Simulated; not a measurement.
**TbO: what a guessed cell relaxes into**

Where does this trial cell of TbO go when cell and atoms are let free?

Computed with an electronic-structure code (DFT PBE, scalar-relativistic, plane waves, PAW; 4f electrons in the core of a trivalent norm-conserving potential, unless a step's input says otherwise).

**1. The structure to begin with**

The structure is hexagonal, space group P-6m2 (No. 187). Conventional cell: a = 3.187 Å, b = 3.187 Å, c = 5.087 Å, α = 90.00°, β = 90.00°, γ = 120.00°. Tb (site symmetry -6m2) is surrounded by 6 O at 3.14 Å and 6 Tb at 3.19 Å. Around O (site symmetry -6m2) lie 6 Tb at 3.14 Å and 6 O at 3.19 Å.

Structure file:

```cif
data_structure
_symmetry_space_group_name_H-M 'P 1'
_symmetry_Int_Tables_number 1
_cell_length_a 3.1868
_cell_length_b 3.1868
_cell_length_c 5.0867
_cell_angle_alpha 90.000
_cell_angle_beta 90.000
_cell_angle_gamma 120.000
_cell_volume 44.74
loop_
_atom_site_label
_atom_site_type_symbol
_atom_site_fract_x
_atom_site_fract_y
_atom_site_fract_z
_atom_site_occupancy
Tb1 Tb 0.66667 0.33333 0.00000 1
O1 O 0.00000 0.00000 0.50000 1
```

A structure generator made this guess: species swapped into a database cell of TbSm (P-6m2, No. 187), with O on the Sm sites. The dimensions are guesses.

**2. A first look at the guess**

input.yaml

```yaml
crystal:
  lattice:
    - [3.1867984, 0.0, 0.0]
    - [-1.5933992, 2.75984837, 0.0]
    - [0.0, 0.0, 5.08672228]
  atoms:
    - { symbol: Tb, position: [0.66666667, 0.33333333, 0.0] }
    - { symbol: O, position: [0.0, 0.0, 0.5] }
basis:
  ecutwfc: 690
kpoints:
  mp_grid: { grid: [6, 6, 4] }
hamiltonian:
  xc: pbe
  pseudopotentials:
    kind: paw
    paw: { Tb: "pseudopotentials/pbe/nc/lanthanide_3plus/Tb.nc.paw" }
scf:
  occupations: { method: gaussian, width: 0.1 }
  lower_state_search: "off"
output:
  forces: true
  stress: true
  eigenvalues: true
```

Run with:

```
> dft run input.yaml --threads 1 --pin off --max-ram 2560MiB --backend cpu --events-out ev --progress --plain --runs-dir out
```

The program printed, cut to the lines that bear on the results:

```text
Warning: RAYON_NUM_THREADS=1 ignored (pool sized by the plan → 1); use --threads N
Tb: read from a norm-conserving record beside PAW files; such a site has no one-centre terms, and under a hybrid no exact exchange with its core (scaled_semilocal), whatever hamiltonian.pseudopotentials.frozen_core_exchange says
[...]
Pseudopotentials: kind: paw
Pseudopotential: Tb, nc, valence charge 11, recommended cutoff 680.284656 eV (normal), <dir>
Pseudopotential: O, paw, valence charge 6, recommended cutoff 420 eV (normal), O.paw
Functional definition: PBE
[...]
Crystal: 2 atoms, lattice volume = 44.738 Å³
Basis set: ecut = 690 eV, 1809 PW (Γ), exchange–correlation on 60×60×90 points (8 copies of the dense FFT grid, shifted against one another)
[...]
SCF converged after 12 iterations
Free energy (F): -1725.483606 eV
[...]
E sigma→0 (E₀):  -1725.475987 eV
Entropy (-TS):   -0.015238 eV (-7.619 meV/atom)
Fermi energy:    6.844106 eV
[...]
--- Forces (eV/Å), atoms counted from 1 ---
  atom   1  Tb     0.00000000    -0.00000000     0.00000000
  atom   2  O      0.00000000    -0.00000000     0.00000000
[...]
--- Stress (GPa, compression-positive) ---
        6.253084       0.000000       0.000000
        0.000000       6.253084       0.000000
        0.000000       0.000000     -47.669465
  P = ⅓ Tr σ = -11.7211 GPa (-117.211 kbar)
--- Band table (eV; the first three rows and the last of 21) ---
  k-point 0: bands = ["-39.1721", "-15.7920", "-15.1501", "-15.1501", "-8.8276", "3.9721", "4.9876", "7.0056", "7.0056", "9.3042", "9.3042", "9.4662", "12.8747"]
[...]
```

Wall time 3.6 s (1 thread of Arm Neoverse V1, shared host); peak memory 0.29 GiB.

From the probe: pressure -11.7 GPa, largest force 0.00 eV/Å, gap on this mesh none (metal). A cheap, loose relaxation comes first.

**3. A loose first relaxation**

Changes to input.yaml since step 2:

```diff
@@ -24 +24,6 @@
   eigenvalues: true
+relax:
+  adjacent_minimum: "off"
+  f_tol: 0.04
+  max_steps: 70
+  cell: { stress_tol: 0.4 }
```

Run with:

```
> dft run input.yaml --threads 1 --pin off --max-ram 2560MiB --backend cpu --events-out ev --progress --plain --runs-dir out
```

The program printed:

```text
Warning: RAYON_NUM_THREADS=1 ignored (pool sized by the plan → 1); use --threads N
Tb: read from a norm-conserving record beside PAW files; such a site has no one-centre terms, and under a hybrid no exact exchange with its core (scaled_semilocal), whatever hamiltonian.pseudopotentials.frozen_core_exchange says
Engine: dft, aarch64-unknown-linux-gnu
[... 4 set-up lines as earlier in the session ...]
  parameter kappa = 0.804
  parameter beta = 0.06672455060314922
  exchange = pbe_x(kappa = kappa, mu = beta*pi^2/3)
  correlation = pbe_c(beta = beta)
Crystal: 2 atoms, lattice volume = 44.738 Å³
Basis set: ecut = 690 eV, 1809 PW (Γ), exchange–correlation on 60×60×90 points (8 copies of the dense FFT grid, shifted against one another)
Bands: 13, of which v1, the nominal top of the filled ones, is band 9 counted from 1 (8 counted from 0)
Symmetry: 12 space group operations
Space group: P-6m2 (ITA 187), of the structure as read, at distance tolerance 3.5e-5 Å
k-points: 21 of 144 (time reversal used)
Non-local potential: Tb, projectors of the file, l = 0: 2, l = 1: 2, l = 2: 2, l = 3: 1
Non-local potential: O, projectors of the file, l = 0: 2, l = 1: 2, l = 2: 1
PAW form: soft (Blöchl's): semilocal exchange-correlation on the pseudo side does not see the compensation charge
PAW one-centre angular grid: O, 110 points (default); XC on 64 Gauss nodes
Initial density: superposition of atomic densities (chi_scale 0.1, normalization cell)
Initial wavefunctions: pseudopotential atomic-orbital guess
Functional: x = pbe(κ = 0.804, μ = 0.2195149727645171), c = pbe(β = 0.06672455060314922)
SCF iter   1: F=—  HF=-1727.674348 eV  |F-HF|=—  |Δ(HF+E_count)|=         —  Δρ=1.29e-1  dr2=1.35e1  ethr=3.10e-3  ⟨swp⟩=6.1  Hψ=1586  notcnv=0
preconditioner: auto → none  [insulator: Δε(μ)=0.575 eV  Ē_g=6.162 eV  σ=0.100 eV  W_gap=0.69  n_scr=8 (ndim 8)  ℏωp=14.7 eV  f_vac=0.000  D(μ)=2.17/eV (n_scr^D=22)  ε∞_Penn≈6.7]
SCF iter   2: F=—  HF=-1727.191948 eV  |F-HF|=—  |Δ(HF+E_count)|=   4.82e-1  Δρ=1.67e-1  dr2=2.56e1  ethr=3.10e-3  ⟨swp⟩=3.3  Hψ=726  notcnv=0  defer=3
SCF iter   3: F=—  HF=-1725.496109 eV  |F-HF|=—  |Δ(HF+E_count)|=    1.70e0  Δρ=1.89e-2  dr2=1.42e-1  ethr=3.10e-3  ⟨swp⟩=3.2  Hψ=582  notcnv=0  defer=4
SCF iter   4: F=—  HF=-1725.744539 eV  |F-HF|=—  |Δ(HF+E_count)|=   2.48e-1  Δρ=6.66e-2  dr2=3.92e0  ethr=8.34e-4  ⟨swp⟩=3.0  Hψ=560  notcnv=0  defer=3  recentre
SCF iter   5: F=—  HF=-1725.485115 eV  |F-HF|=—  |Δ(HF+E_count)|=   2.59e-1  Δρ=5.95e-3  dr2=2.24e-2  ethr=8.34e-4  ⟨swp⟩=2.3  Hψ=457  notcnv=0  defer=3
SCF iter   6: F=—  HF=-1725.484638 eV  |F-HF|=—  |Δ(HF+E_count)|=   4.77e-4  Δρ=5.12e-3  dr2=1.83e-2  ethr=1.32e-4  ⟨swp⟩=1.4  Hψ=375  notcnv=0  defer=3
SCF iter   7: F=—  HF=-1725.483957 eV  |F-HF|=—  |Δ(HF+E_count)|=   6.82e-4  Δρ=2.42e-3  dr2=5.75e-3  ethr=1.08e-4  ⟨swp⟩=1.3  Hψ=276  notcnv=0  defer=3
SCF iter   8: F=—  HF=-1725.483665 eV  |F-HF|=—  |Δ(HF+E_count)|=   2.91e-4  Δρ=9.05e-4  dr2=8.97e-4  ethr=3.38e-5  ⟨swp⟩=1.2  Hψ=275  notcnv=0  defer=3
SCF iter   9: F=—  HF=-1725.483620 eV  |F-HF|=—  |Δ(HF+E_count)|=   4.49e-5  Δρ=3.24e-4  dr2=1.23e-4  ethr=5.28e-6  ⟨swp⟩=1.0  Hψ=271  notcnv=0  defer=3
SCF iter  10: F=—  HF=-1725.483612 eV  |F-HF|=—  |Δ(HF+E_count)|=   8.15e-6  Δρ=1.04e-4  dr2=7.39e-6  ethr=7.22e-7  ⟨swp⟩=1.1  Hψ=280  notcnv=0  defer=3
SCF iter  11: F=—  HF=-1725.483606 eV  |F-HF|=—  |Δ(HF+E_count)|=   5.83e-6  Δρ=1.01e-5  dr2=2.28e-8  ethr=5.88e-10  ⟨swp⟩=5.4  Hψ=1263  notcnv=0
SCF iter  12: F=-1725.483606 eV  HF=-1725.483606 eV  |F-HF|=9.78e-9  |Δ(HF+E_count)|=  5.22e-10  Δρ=3.37e-6  dr2=1.15e-8  ethr=1.34e-10  ⟨swp⟩=2.4  Hψ=906  notcnv=0
SCF 1 converged in 12 iterations: F = -1725.483606 eV  dr2 = 1.15e-8
relax step   1: F+E_penalty+E_count = -1725.48360638 eV  Δ(F+E_penalty+E_count) = +0.000e0 eV  max|allowed force component| = 1.966e-17 eV/Å  Δτ_max = 0.0000 Å  P = -11.721 GPa  Ω = 44.738 Å³  (12 SCF iters, dr2 threshold 1.00e-7 eV, accepted)
Crystal: 2 atoms, lattice volume = 43.110 Å³
Basis set: ecut = 690 eV, 1761 PW (Γ), exchange–correlation on 60×60×90 points (8 copies of the dense FFT grid, shifted against one another)
Initial density: handed on by an earlier stage of this run
Initial wavefunctions: those handed on with the density
SCF iter   1: F=—  HF=-1726.318065 eV  |F-HF|=—  |Δ(HF+E_count)|=         —  Δρ=4.64e-2  dr2=1.78e0  ethr=3.10e-3  ⟨swp⟩=7.3  Hψ=1757  notcnv=0
preconditioner: auto → none  [insulator: Δε(μ)=0.256 eV  Ē_g=8.049 eV  σ=0.100 eV  W_gap=0.71  n_scr=8 (ndim 8)  ℏωp=17.0 eV  f_vac=0.000  D(μ)=2.16/eV (n_scr^D=22)  ε∞_Penn≈5.4]
SCF iter   2: F=—  HF=-1726.579568 eV  |F-HF|=—  |Δ(HF+E_count)|=   2.62e-1  Δρ=7.83e-2  dr2=5.63e0  ethr=3.10e-3  ⟨swp⟩=2.2  Hψ=534  notcnv=0  defer=3  recentre
SCF iter   3: F=—  HF=-1726.187542 eV  |F-HF|=—  |Δ(HF+E_count)|=   3.92e-1  Δρ=4.50e-3  dr2=1.18e-2  ethr=3.10e-3  ⟨swp⟩=2.1  Hψ=452  notcnv=0  defer=3
SCF iter   4: F=—  HF=-1726.187188 eV  |F-HF|=—  |Δ(HF+E_count)|=   3.55e-4  Δρ=9.15e-4  dr2=8.43e-4  ethr=6.95e-5  ⟨swp⟩=1.5  Hψ=389  notcnv=0  defer=2
SCF iter   5: F=—  HF=-1726.187319 eV  |F-HF|=—  |Δ(HF+E_count)|=   1.31e-4  Δρ=1.62e-3  dr2=2.26e-3  ethr=4.96e-6  ⟨swp⟩=2.4  Hψ=380  notcnv=0  defer=2
SCF iter   6: F=—  HF=-1726.187360 eV  |F-HF|=—  |Δ(HF+E_count)|=   4.13e-5  Δρ=1.84e-3  dr2=2.97e-3  ethr=4.96e-6  ⟨swp⟩=1.0  Hψ=271  notcnv=0  defer=2
SCF iter   7: F=—  HF=-1726.187249 eV  |F-HF|=—  |Δ(HF+E_count)|=   1.11e-4  Δρ=5.61e-4  dr2=2.75e-4  ethr=4.96e-6  ⟨swp⟩=1.0  Hψ=270  notcnv=0  defer=2
SCF iter   8: F=—  HF=-1726.187237 eV  |F-HF|=—  |Δ(HF+E_count)|=   1.22e-5  Δρ=3.30e-5  dr2=6.84e-7  ethr=1.62e-6  ⟨swp⟩=1.0  Hψ=270  notcnv=0  defer=2
SCF iter   9: F=—  HF=-1726.187243 eV  |F-HF|=—  |Δ(HF+E_count)|=   6.53e-6  Δρ=5.33e-5  dr2=2.27e-6  ethr=1.18e-9  ⟨swp⟩=6.6  Hψ=1228  notcnv=0
SCF iter  10: F=-1726.187243 eV  HF=-1726.187243 eV  |F-HF|=1.15e-7  |Δ(HF+E_count)|=   8.66e-8  Δρ=1.29e-5  dr2=1.31e-7  ethr=1.18e-9  ⟨swp⟩=3.3  Hψ=967  notcnv=0
SCF 2 converged in 10 iterations: F = -1726.187243 eV  dr2 = 1.31e-7
relax step   2: F+E_penalty+E_count = -1726.18724304 eV  Δ(F+E_penalty+E_count) = -7.036e-1 eV  max|allowed force component| = 1.619e-17 eV/Å  Δτ_max = 0.0000 Å  P = -13.536 GPa  Ω = 43.110 Å³  energy of the carried Pulay correction = +5.028e-5 eV  (10 SCF iters, dr2 threshold 2.00e-7 eV, accepted)
Crystal: 2 atoms, lattice volume = 41.330 Å³
Basis set: ecut = 690 eV, 1663 PW (Γ), exchange–correlation on 60×60×90 points (8 copies of the dense FFT grid, shifted against one another)
SCF iter   1: F=—  HF=-1727.081908 eV  |F-HF|=—  |Δ(HF+E_count)|=         —  Δρ=3.32e-2  dr2=8.16e-1  ethr=3.10e-3  ⟨swp⟩=7.0  Hψ=1801  notcnv=0
preconditioner: auto → none  [insulator: Δε(μ)=0.139 eV  Ē_g=8.371 eV  σ=0.100 eV  W_gap=0.61  n_scr=8 (ndim 8)  ℏωp=17.3 eV  f_vac=0.000  D(μ)=2.35/eV (n_scr^D=22)  ε∞_Penn≈5.3]
SCF iter   2: F=—  HF=-1727.025918 eV  |F-HF|=—  |Δ(HF+E_count)|=   5.60e-2  Δρ=3.62e-2  dr2=1.11e0  ethr=3.10e-3  ⟨swp⟩=2.0  Hψ=509  notcnv=0  defer=2
SCF iter   3: F=—  HF=-1726.975718 eV  |F-HF|=—  |Δ(HF+E_count)|=   5.02e-2  Δρ=1.18e-2  dr2=8.55e-2  ethr=3.10e-3  ⟨swp⟩=1.1  Hψ=280  notcnv=0  defer=2
SCF iter   4: F=—  HF=-1726.993385 eV  |F-HF|=—  |Δ(HF+E_count)|=   1.77e-2  Δρ=2.49e-2  dr2=5.10e-1  ethr=5.03e-4  ⟨swp⟩=1.6  Hψ=380  notcnv=0  defer=3  recentre
SCF iter   5: F=—  HF=-1726.970980 eV  |F-HF|=—  |Δ(HF+E_count)|=   2.24e-2  Δρ=1.29e-3  dr2=1.33e-3  ethr=5.03e-4  ⟨swp⟩=1.1  Hψ=337  notcnv=0  defer=3
SCF iter   6: F=—  HF=-1726.970999 eV  |F-HF|=—  |Δ(HF+E_count)|=   1.94e-5  Δρ=1.87e-3  dr2=2.63e-3  ethr=7.85e-6  ⟨swp⟩=1.8  Hψ=307  notcnv=0  defer=3
SCF iter   7: F=—  HF=-1726.970881 eV  |F-HF|=—  |Δ(HF+E_count)|=   1.18e-4  Δρ=4.67e-4  dr2=1.66e-4  ethr=7.85e-6  ⟨swp⟩=1.0  Hψ=270  notcnv=0  defer=3
SCF iter   8: F=—  HF=-1726.970876 eV  |F-HF|=—  |Δ(HF+E_count)|=   5.59e-6  Δρ=1.24e-4  dr2=1.07e-5  ethr=9.74e-7  ⟨swp⟩=1.3  Hψ=282  notcnv=0  defer=3
SCF iter   9: F=—  HF=-1726.970876 eV  |F-HF|=—  |Δ(HF+E_count)|=   2.51e-7  Δρ=1.33e-4  dr2=1.34e-5  ethr=6.29e-8  ⟨swp⟩=1.2  Hψ=282  notcnv=0  defer=3
SCF iter  10: F=-1726.970875 eV  HF=-1726.970875 eV  |F-HF|=2.28e-8  |Δ(HF+E_count)|=   6.59e-7  Δρ=6.02e-6  dr2=2.47e-8  ethr=1.18e-9  ⟨swp⟩=5.3  Hψ=1216  notcnv=0
SCF 3 converged in 10 iterations: F = -1726.970875 eV  dr2 = 2.47e-8
relax step   3: F+E_penalty+E_count = -1726.97087542 eV  Δ(F+E_penalty+E_count) = -7.836e-1 eV  max|allowed force component| = 2.313e-17 eV/Å  Δτ_max = 0.0000 Å  P = -15.285 GPa  Ω = 41.330 Å³  energy of the carried Pulay correction = +1.090e-4 eV  (10 SCF iters, dr2 threshold 2.00e-7 eV, accepted)
[... from here on, the SCF cycles and remarks between the steps are left out ...]
relax step   4: F+E_penalty+E_count = -1727.84356205 eV  Δ(F+E_penalty+E_count) = -8.727e-1 eV  max|allowed force component| = 2.082e-17 eV/Å  Δτ_max = 0.0000 Å  P = -16.571 GPa  Ω = 39.482 Å³  energy of the carried Pulay correction = +1.736e-4 eV  (6 SCF iters, dr2 threshold 2.00e-7 eV, accepted)
relax step   5: F+E_penalty+E_count = -1728.66829964 eV  Δ(F+E_penalty+E_count) = -8.247e-1 eV  max|allowed force component| = 2.776e-17 eV/Å  Δτ_max = 0.0000 Å  P = -16.475 GPa  Ω = 37.499 Å³  energy of the carried Pulay correction = +2.475e-4 eV  (6 SCF iters, dr2 threshold 2.00e-7 eV, accepted)
relax step   6: F+E_penalty+E_count = -1729.38129901 eV  Δ(F+E_penalty+E_count) = -7.130e-1 eV  max|allowed force component| = 4.163e-17 eV/Å  Δτ_max = 0.0000 Å  P = -14.777 GPa  Ω = 35.211 Å³  energy of the carried Pulay correction = +3.397e-4 eV  (6 SCF iters, dr2 threshold 2.00e-7 eV, accepted)
relax step   7: F+E_penalty+E_count = -1729.95095508 eV  Δ(F+E_penalty+E_count) = -5.697e-1 eV  max|allowed force component| = 6.476e-17 eV/Å  Δτ_max = 0.0000 Å  P = -11.136 GPa  Ω = 32.810 Å³  energy of the carried Pulay correction = +4.432e-4 eV  (6 SCF iters, dr2 threshold 2.00e-7 eV, accepted)
relax step   8: F+E_penalty+E_count = -1730.24363967 eV  Δ(F+E_penalty+E_count) = -2.927e-1 eV  max|allowed force component| = 1.850e-17 eV/Å  Δτ_max = 0.0000 Å  P = +2.715 GPa  Ω = 28.543 Å³  energy of the carried Pulay correction = +6.537e-4 eV  (6 SCF iters, dr2 threshold 2.00e-7 eV, accepted)
relax step   9: F+E_penalty+E_count = -1730.40811797 eV  Δ(F+E_penalty+E_count) = -1.645e-1 eV  max|allowed force component| = 4.163e-17 eV/Å  Δτ_max = 0.0000 Å  P = +1.480 GPa  Ω = 29.044 Å³  energy of the carried Pulay correction = +6.169e-4 eV  (6 SCF iters, dr2 threshold 2.00e-7 eV, accepted)
relax step  10: F+E_penalty+E_count = -1730.41017195 eV  Δ(F+E_penalty+E_count) = -2.054e-3 eV  max|allowed force component| = 4.163e-17 eV/Å  Δτ_max = 0.0000 Å  P = -0.418 GPa  Ω = 29.447 Å³  energy of the carried Pulay correction = +5.964e-4 eV  (6 SCF iters, dr2 threshold 2.00e-7 eV, accepted)
relax step  11: F+E_penalty+E_count = -1730.41030507 eV  Δ(F+E_penalty+E_count) = -1.331e-4 eV  max|allowed force component| = 6.476e-17 eV/Å  Δτ_max = 0.0000 Å  P = -0.010 GPa  Ω = 29.351 Å³  energy of the carried Pulay correction = +6.014e-4 eV  (6 SCF iters, dr2 threshold 2.00e-7 eV, accepted)
Basis set: ecut = 690 eV, 1207 PW (Γ), exchange–correlation on 60×60×54 points (8 copies of the dense FFT grid, shifted against one another)
Initial wavefunctions: pseudopotential atomic-orbital guess (no wavefunctions were taken with the density)
iter 1 solved again at ethr=3.85e-8 eV; its pass at ethr=3.10e-3 eV (dr2=6.54e-6 eV) is discarded
SCF iter   1: F=—  HF=-1730.409956 eV  |F-HF|=—  |Δ(HF+E_count)|=         —  Δρ=1.92e-4  dr2=4.53e-7  ethr=3.85e-8  ⟨swp⟩=4.1  Hψ=2653  notcnv=0
preconditioner: auto → none  [metal: Δε(μ)=0.025 eV  Ē_g=17.855 eV  σ=0.100 eV  W_gap=0.14  n_scr=8 (ndim 8)  ℏωp=26.5 eV  f_vac=0.000  D(μ)=1.42/eV (n_scr^D=8)]
SCF iter   2: F=—  HF=-1730.409951 eV  |F-HF|=—  |Δ(HF+E_count)|=   5.48e-6  Δρ=9.58e-5  dr2=1.12e-7  ethr=2.67e-9  ⟨swp⟩=2.5  Hψ=414  notcnv=0
iter 3 did not close the SCF: its close was put off for the readings that it lacked (scf_convergence_deferred on its scf_iter line)
SCF iter   3: F=-1730.409957 eV  HF=-1730.409957 eV  |F-HF|=3.67e-10  |Δ(HF+E_count)|=   6.55e-6  Δρ=1.56e-6  dr2=2.67e-10  ethr=6.60e-10  ⟨swp⟩=2.0  Hψ=429  notcnv=0
iter 4 did not close the SCF: its close was put off for the readings that it lacked (scf_convergence_deferred on its scf_iter line)
SCF iter   4: F=-1730.409957 eV  HF=-1730.409957 eV  |F-HF|=2.84e-11  |Δ(HF+E_count)|=  3.39e-10  Δρ=4.66e-7  dr2=1.05e-11  ethr=1.57e-12  ⟨swp⟩=2.1  Hψ=452  notcnv=0
iter 5 did not close the SCF: its close was put off for the readings that it lacked (scf_convergence_deferred on its scf_iter line)
SCF iter   5: F=-1730.409957 eV  HF=-1730.409957 eV  |F-HF|=2.27e-13  |Δ(HF+E_count)|=  3.07e-11  Δρ=9.62e-8  dr2=1.39e-12  ethr=1.00e-12  ⟨swp⟩=1.0  Hψ=273  notcnv=0
iter 6 did not close the SCF: its close was put off for the readings that it lacked (scf_convergence_deferred on its scf_iter line)
SCF iter   6: F=-1730.409957 eV  HF=-1730.409957 eV  |F-HF|=6.82e-13  |Δ(HF+E_count)|=  6.82e-13  Δρ=1.69e-8  dr2=3.41e-14  ethr=1.00e-12  ⟨swp⟩=1.0  Hψ=273  notcnv=0
SCF iter   7: F=-1730.409957 eV  HF=-1730.409957 eV  |F-HF|=0.00e0  |Δ(HF+E_count)|=  4.55e-13  Δρ=1.78e-9  dr2=2.39e-16  ethr=1.00e-12  ⟨swp⟩=2.9  Hψ=900  notcnv=0
SCF 12 converged in 7 iterations: F = -1730.409957 eV  dr2 = 2.39e-16
relax step  12: F+E_penalty+E_count = -1730.40995740 eV  Δ(F+E_penalty+E_count) = +3.477e-4 eV  max|allowed force component| = 6.476e-17 eV/Å  Δτ_max = 0.0000 Å  P = +0.003 GPa  Ω = 29.351 Å³  stress off target by 5.26e-3 GPa  SCF on the basis re-selected at this cell (its energy is not comparable with the rows above)  (7 SCF iters)
basis re-selected at this cell: Δ(F+E_penalty+E_count) = +3.477e-4 eV, ΔP = +0.013 GPa vs the last step (what re-selecting the basis moved, of the pressure what is left beyond the Pulay correction that the steps carried, after the strain that the cell walked since its last selection, with what the two solves' SCF thresholds leave and, on support functions, any second-order correction that the steps lacked; it is no measure of the basis error at this ecutwfc). The dense FFT grid was sized anew with the basis: this SCF ran on 30×30×27 points, the steps before it on 30×30×45, so part of this shift can come from that change (see relax.cell in the input reference). This SCF's stress stands 5.26e-3 GPa from its target on what of the cell is left free (relax.cell.stress_tol is 4.00e-1 GPa) and its largest allowed force component is 6.48e-17 eV/Å (relax.f_tol is 4.00e-2 eV/Å): within both
SCF converged after 7 iterations
Free energy (F): -1730.409957 eV
Harris-Foulkes:  -1730.409957 eV  (|F-HF|=0.00e0)
Internal energy: -1730.402870 eV  (E = F + TS)
E sigma→0 (E₀):  -1730.406414 eV
Entropy (-TS):   -0.007087 eV (-3.543 meV/atom)
Fermi energy:    14.759592 eV
--- Per-component energies (eV) ---
  E_band       = -52.398164
  E_kinetic    = 459.959216
  E_local      = -693.302620  (includes V_loc(G=0)·N_el)
  E_nonlocal   = 79.683033
  E_hartree    = 215.686822
  E_xc         = -369.553217
  E_vxc        = -294.803312  (∫ρ·V_xc dr)
  E_paw        = -157.759047  (= ΣΔE_a)
  E_vpaw       = -35.308398  (= ΣTr[D̂ρ^β])
  E_aug_tail   = 0.000274  (compensation charges beyond the density's cutoff)
  E_ewald      = -1265.117330
  E_smearing   = -0.007087  (= −TS)
  E_closure    = -0.000000  (closes the sum)
  Σ components = -1730.409957   (vs F -1730.409957, Δ=0.00e0)
--- Forces (eV/Å), atoms counted from 1 ---
  atom   1  Tb     0.00000000    -0.00000000    -0.00000000
  atom   2  O      0.00000000    -0.00000000    -0.00000000
  max |Σ_I F_I| component: 3.89e-16 eV/Å
--- Stress (GPa, compression-positive) ---
        0.002073       0.000000      -0.000000
       -0.000000       0.002073      -0.000000
       -0.000000      -0.000000       0.005262
  P = ⅓ Tr σ = 0.0031 GPa (0.031 kbar)
--- Band table (eV; the first three rows and the last of 21) ---
  k-point 0: bands = ["-31.5545", "-7.8198", "-7.8198", "-7.7925", "-5.1630", "9.7342", "9.7342", "10.5505", "12.6903", "14.6824", "18.1584", "18.1584", "20.9064"]
  k-point 1: bands = ["-31.4981", "-8.9467", "-7.7504", "-7.7504", "-4.1789", "8.6532", "9.8742", "9.8742", "14.7843", "16.9253", "17.0290", "17.0290", "20.0099"]
  k-point 2: bands = ["-31.4409", "-9.7510", "-7.6795", "-7.6795", "-3.4952", "7.4289", "9.9763", "9.9763", "16.4045", "16.5716", "16.5716", "18.6787", "18.6787"]
  k-point 20: bands = ["-31.3082", "-8.8071", "-8.5656", "-8.4700", "-4.8112", "7.6704", "8.9672", "10.3372", "16.1247", "18.3503", "19.3738", "20.8116", "21.4107"]
--- Relaxed structure (11 steps of the walk, 11 accepted, 1 SCFs on fresh bases) ---
  F+E_penalty+E_count = -1730.40995740 eV   max|allowed force component| = 6.476e-17 eV/Å   (the final SCF, on the basis selected at the relaxed cell)
  cell:  # Å, volume = 29.3511 Å³
    - [3.2908275171505577, 9.220784186496994e-34, 0.0]
    - [-1.6454137585752788, 2.8499402293252536, 0.0]
    - [0.0, 0.0, 3.1295668262693463]
  atoms:
    - { symbol: Tb, position: [0.6666666666666665, 0.33333333333333326, 0.0] }
    - { symbol: O, position: [-9.251858607474687e-18, -1.8503717008154222e-17, 0.5] }
```

Wall time 38 s (1 thread of Arm Neoverse V1, shared host); peak memory 0.31 GiB.

The steps of the relaxation:

```csv
step,E - E(step 1) (eV/cell),largest force component (eV/Å),pressure (GPa),volume (Å³)
1,0.0000,0.0000,-11.72,44.74
2,-0.7036,0.0000,-13.54,43.11
3,-1.4873,0.0000,-15.28,41.33
4,-2.3600,0.0000,-16.57,39.48
5,-3.1847,0.0000,-16.48,37.50
6,-3.8977,0.0000,-14.78,35.21
7,-4.4673,0.0000,-11.14,32.81
8,-4.7600,0.0000,2.72,28.54
9,-4.9245,0.0000,1.48,29.04
10,-4.9266,0.0000,-0.42,29.45
11,-4.9267,0.0000,-0.01,29.35
12,-4.9264,0.0000,0.00,29.35
```

Step 1 is the start. Step 12 repeats the geometry before it on a plane-wave basis chosen anew for that cell, so its energy need not be comparable with the rows above.

|  | before | after | change |
| --- | --- | --- | --- |
| a (Å) | 3.187 | 3.291 | +3.3 % |
| b (Å) | 3.187 | 3.291 | +3.3 % |
| c (Å) | 5.087 | 3.130 | -38.5 % |
| volume (Å³/atom) | 22.37 | 14.68 | -34.4 % |
| shortest distance (Å) | 3.139 | 2.461 | -21.6 % |
| space group (0.01 Å) | P-6m2 | P-6m2 | same |

Forces and stress were held to the start's 12 operations: a distortion of lower symmetry was not tested.

[end of part 1 of 3]
